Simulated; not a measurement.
# MnSe under changes of volume

One of the cells (25.135 Å³/atom); the others are scaled copies at fixed shape and fractional positions:

```
CELL_PARAMETERS angstrom
0.00000 2.92927 2.92927
2.92927 0.00000 2.92927
2.92927 2.92927 0.00000
ATOMIC_POSITIONS crystal
Se 0.75000 0.75000 0.75000
Mn 0.00000 0.00000 0.00000
```

- Program: an electronic-structure code
- Functional: PBEsol
- Dispersion: D4
- Potentials or basis: built-in PAW
- Cutoff: 420 eV (not typed: the program's choice for these potentials)
- k mesh: 8 × 8 × 8
- Occupations: gaussian, width 0.1 eV
- Spin: collinear spin, ferromagnetic start
- Starting moments: [0.0, 4.0] μB
- Hubbard terms: Mn d U = 4.5 eV

```tsv
volume (Å³/atom)	energy over the lowest point (meV/atom)	pressure (GPa)	moment (μB per cell)
23.656	0.00	-1.7	4.60
24.149	6.12	-2.2	4.68
24.642	?	?	?
25.135	21.70	-3.0	4.84
25.628	31.81	-3.7	4.88
26.121	44.19	-4.3	4.91
```

**Question.** What does the run at 24.642 Å³/atom give?

**Answer.** Energy over the lowest point 13.52 meV/atom; pressure -2.5 GPa; moment 4.77 μB per cell.

Worked out: A Birch-Murnaghan fit of order 3 (a polynomial in V^(-2/3)) to the other rows has no minimum within the range. It gives 13.20 meV/atom at 24.642 Å³/atom, against the run's 13.52, and -dE/dV = -2.5 GPa, against -2.5. A parabola through the other rows of the moment, of slope 0.145 μB per Å³/atom there, gives 4.77 μB, against the run's 4.77.

Energies are extrapolated to zero smearing.

Caveats: the magnetic or orbital state may not be the lowest; a cell with one magnetic atom can't hold antiferromagnetic order, which such compounds often take; pairwise dispersion overbinds metals, which lowers pressure and volume; the PAW data sets come from PBE, with cores solved anew for the run's functional, which leaves a small shift of forces and pressure.

Timing: 6 timed runs behind this (PBEsol+D4+U single point; inputs of 2 atoms) took 4.5 to 5.7 s of wall time each (median 5 s), on one thread of Intel Xeon 6975P-C (Granite Rapids). Launch command: `dft run input.yaml --threads 1 --pin off --max-ram 2560MiB --backend cpu --events-out ev --progress --plain --runs-dir out`. The hosts were shared with other jobs. The program was a development build.
